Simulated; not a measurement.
# Ionisation of N: one atom, several choices of functional

How much does the choice of functional matter for taking an electron from N? Both N ([He] 2s2 2p3) and N⁺ ([He] 2s2 2p2) are run for each choice.

Program: a radial shooting solver on a logarithmic mesh, Libxc functionals. Level of theory: Dirac Kohn-Sham, spin-unpolarised, spherical densities, point nucleus; open shells are shared between the two j in proportion to 2j + 1. These are calculated values, not measurements, unless marked.

**1. Starting point**

| Property | Result |
| --- | --- |
| element | nitrogen (Z = 7) |
| charge | 0 |
| electrons | 7 |
| configuration | [He] 2s2 2p3 |
| ion | N⁺, [He] 2s2 2p2 |
| choices | exchange-only LDA; HCTH/407; RPBE; BP86; AM05; exchange-only B88 |

The outer shells:

N
```
[He] core
2s [↑↓]
2p [↑ ][↑ ][↑ ]
```

N⁺
```
[He] core
2s [↑↓]
2p [↑ ][↑ ][  ]
```

**2. exchange-only LDA: N**

Input:

```text
Z 7
configuration [He] 2s2 2p3
relativity Dirac
functional lda,
spin unpolarised
j_filling average
nucleus point
c 137.035999084
```

**3. exchange-only LDA: N⁺**

Settings, as their differences from step 2:

```diff
@@ -1,3 +1,3 @@
 Z 7
-configuration [He] 2s2 2p3
+configuration [He] 2s2 2p2
 relativity Dirac
```

**4. HCTH/407: N**

Input:

```text
Z 7
configuration [He] 2s2 2p3
relativity Dirac
functional hcth_407
spin unpolarised
j_filling average
nucleus point
c 137.035999084
```

**5. HCTH/407: N⁺**

Settings, as their differences from step 4:

```diff
@@ -1,3 +1,3 @@
 Z 7
-configuration [He] 2s2 2p3
+configuration [He] 2s2 2p2
 relativity Dirac
```

**6. RPBE: N**

Input:

```text
Z 7
configuration [He] 2s2 2p3
relativity Dirac
functional rpbe,pbe
spin unpolarised
j_filling average
nucleus point
c 137.035999084
```

**7. RPBE: N⁺**

Settings, as their differences from step 6:

```diff
@@ -1,3 +1,3 @@
 Z 7
-configuration [He] 2s2 2p3
+configuration [He] 2s2 2p2
 relativity Dirac
```

**8. BP86: N**

Input:

```text
Z 7
configuration [He] 2s2 2p3
relativity Dirac
functional b88,p86
spin unpolarised
j_filling average
nucleus point
c 137.035999084
```

**9. BP86: N⁺**

Settings, as their differences from step 8:

```diff
@@ -1,3 +1,3 @@
 Z 7
-configuration [He] 2s2 2p3
+configuration [He] 2s2 2p2
 relativity Dirac
```

**10. AM05: N**

Input:

```text
Z 7
configuration [He] 2s2 2p3
relativity Dirac
functional am05,am05
spin unpolarised
j_filling average
nucleus point
c 137.035999084
```

**11. AM05: N⁺**

Settings, as their differences from step 10:

```diff
@@ -1,3 +1,3 @@
 Z 7
-configuration [He] 2s2 2p3
+configuration [He] 2s2 2p2
 relativity Dirac
```

**12. exchange-only B88: N**

Input:

```text
Z 7
configuration [He] 2s2 2p3
relativity Dirac
functional b88,
spin unpolarised
j_filling average
nucleus point
c 137.035999084
```

**13. exchange-only B88: N⁺**

Settings, as their differences from step 12:

```diff
@@ -1,3 +1,3 @@
 Z 7
-configuration [He] 2s2 2p3
+configuration [He] 2s2 2p2
 relativity Dirac
```

What does the calculation give? Wanted: for each run, functional; E(N); Δ-SCF; −ε(HOMO); <r> HOMO; error.

**Answer**, as computed:

```csv
functional,E(N) (hartree),Δ-SCF (eV),−ε(HOMO) (eV),<r> HOMO (bohr),error (eV)
exchange-only LDA,-53.59923,12.383,6.003,1.509,-2.15
HCTH/407,-54.49373,13.806,7.294,1.485,-0.73
RPBE,-54.52398,13.545,7.044,1.489,-0.99
BP86,-54.51634,13.680,7.180,1.481,-0.85
AM05,-54.12591,13.502,7.011,1.484,-1.03
exchange-only B88,-54.29497,12.709,6.265,1.501,-1.82
```

**Reading.** The NIST Atomic Spectra Database lists 14.534 eV (measured). Nearest is HCTH/407 (-0.73 eV off), farthest exchange-only LDA (-2.15 eV). The ionisation energies span 1.42 eV, the total energies of N 25.2 eV: most of the change in the total cancels in the difference. Spin polarisation and multiplet splitting are left out, so open shells lie too high by an amount that depends on their filling.

**Sources of the measured values.**

From NIST Atomic Spectra Database: ionisation energy of N 14.5341 eV.

Run times: 12 timed runs behind this took 0.04 to 0.05 s of wall time each (median 0.05 s), on one thread (processor not recorded).
